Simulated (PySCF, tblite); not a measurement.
**C3H7ClO2S: geometry, infrared bands and NMR shifts**

What infrared bands and NMR shifts should C3H7ClO2S (`CCCS(=O)(=O)Cl`) show?

Programs: tblite 0.8.0 and PySCF 2.14.0, with density-fitted response routines of our own. Each step states its level of theory. These are calculated values for one molecule in the gas phase, unless marked as measured. Atoms are numbered from 0 throughout.

### Step 1. Starting geometry

14 atoms, charge 0, multiplicity 1; geometry from: force field or distance geometry start.

Bonds of the start (Å): C0–C1 1.50, C1–C2 1.51, C2–S3 1.79, S3–O4 1.51, S3–O5 1.50, S3–Cl6 2.07, C0–H7 1.11, C0–H8 1.11, C0–H9 1.11, C1–H10 1.10, C1–H11 1.10, C2–H12 1.12, C2–H13 1.11.

### Step 2. Optimising the geometry with GFN2-xTB

What the job is given:

```
{"job": {"kind": "relax", "xc": "GFN2-xTB", "basis": "xTB"}, "charge": 0, "multiplicity": 1}
C      1.328000     0.745900     0.429000
C      0.725300     0.044600    -0.751600
C     -0.266300    -1.040400    -0.391000
S     -1.582500    -0.208600     0.485100
O     -2.624500    -1.198800     0.962700
O     -0.936200     0.497000     1.642400
Cl    -2.444000     1.250200    -0.700900
H      1.393000     0.149200     1.366300
H      0.792100     1.696300     0.613800
H      2.367300     1.036500     0.151900
H      0.163900     0.770500    -1.363600
H      1.545100    -0.344200    -1.380800
H      0.187100    -1.854800     0.222600
H     -0.648900    -1.543800    -1.308100
```

On the command line:

```
$ OMP_NUM_THREADS=1 python probes_run.py task.json out
```

The driver reads the jobs from task.json and runs them one after another.

**Question.** This job is followed by: GFN2-xTB harmonic vibrations, gas phase; GIAO PBE0/pcSseg-1 NMR shielding, non-relativistic, gas phase. Predict these results of the whole session: strongest single infrared mode (GFN2-xTB); zero-point energy (GFN2-xTB); 13C shifts against TMS (PBE0/pcSseg-1); 1H shifts against TMS (PBE0/pcSseg-1, means over atoms taken as alike); 33S shifts against CS2 (PBE0/pcSseg-1); 17O shifts against H2O (PBE0/pcSseg-1, means over atoms taken as alike); 35Cl shifts against HCl (PBE0/pcSseg-1); surface potential, 1st and 99th percentile.

The runs gave:

```
                                                               quantity                                                  value
                              strongest single infrared mode (GFN2-xTB)                                  1289 cm⁻¹, 407 km/mol
                                           zero-point energy (GFN2-xTB)                                          64.8 kcal/mol
                                 13C shifts against TMS (PBE0/pcSseg-1)                                   72.3, 20.6, 13.7 ppm
 1H shifts against TMS (PBE0/pcSseg-1, means over atoms taken as alike)                                   3.14, 2.02, 1.40 ppm
                                 33S shifts against CS2 (PBE0/pcSseg-1)                                                358 ppm
17O shifts against H2O (PBE0/pcSseg-1, means over atoms taken as alike)                                              319.3 ppm
                                35Cl shifts against HCl (PBE0/pcSseg-1)                                                557 ppm
                               measured, and computed on the same scale  C2 δ 67.1, 72.3; C1 δ 18.4, 20.6; C0 δ 12.1, 13.7 ppm
                                  surface potential, 1st and 99th percentile                                     -1.35 V and 1.54 V
```

What this shows: Over 107 steps the energy fell by 0.844 eV; of the close pairs, S3–O4 changed most, 1.515 to 1.427 Å. All 36 modes are real, so the xTB geometry is a minimum. The strongest single mode, at 1289 cm⁻¹, has its largest shares on S3, O4 and O5 (the list is cut at 3 atoms). GFN2-xTB is a fitted tight-binding method: band positions and strengths are rough. Its intensities can rank the bands wrongly. At PBE0/pcSseg-1: The widest tensor belongs to Cl6: span 1016 ppm, with a paramagnetic part of -754 ppm. Against the measured 13C shifts the unscaled results are off by 3.0 ppm on average (signed mean +3.0, 3 signals). Vibration, temperature and solvent are missing from the calculation, and it holds one conformer, so part of the miss against the measured shifts is not the functional's. At PBE0/pcSseg-1, counted by nearest atom on the grid, the HOMO lies on Cl6 38 %; O4, O5 about 26 % each, the LUMO on Cl6 37 %; S3 32 %.

**Sources of the measured values.**

Pretsch, Buehlmann, Badertscher, Structure Determination of Organic Compounds, 4th ed. (2009) reports, for a solution: 13C shift of C2 against TMS 67.1 ppm; 13C shift of C1 against TMS 18.4 ppm; 13C shift of C0 against TMS 12.1 ppm.

One of the runs behind this, the PBE0/pcSseg-1 NMR shielding run (14 atoms in its input), took 21 s (wall time) on one thread (processor not recorded).
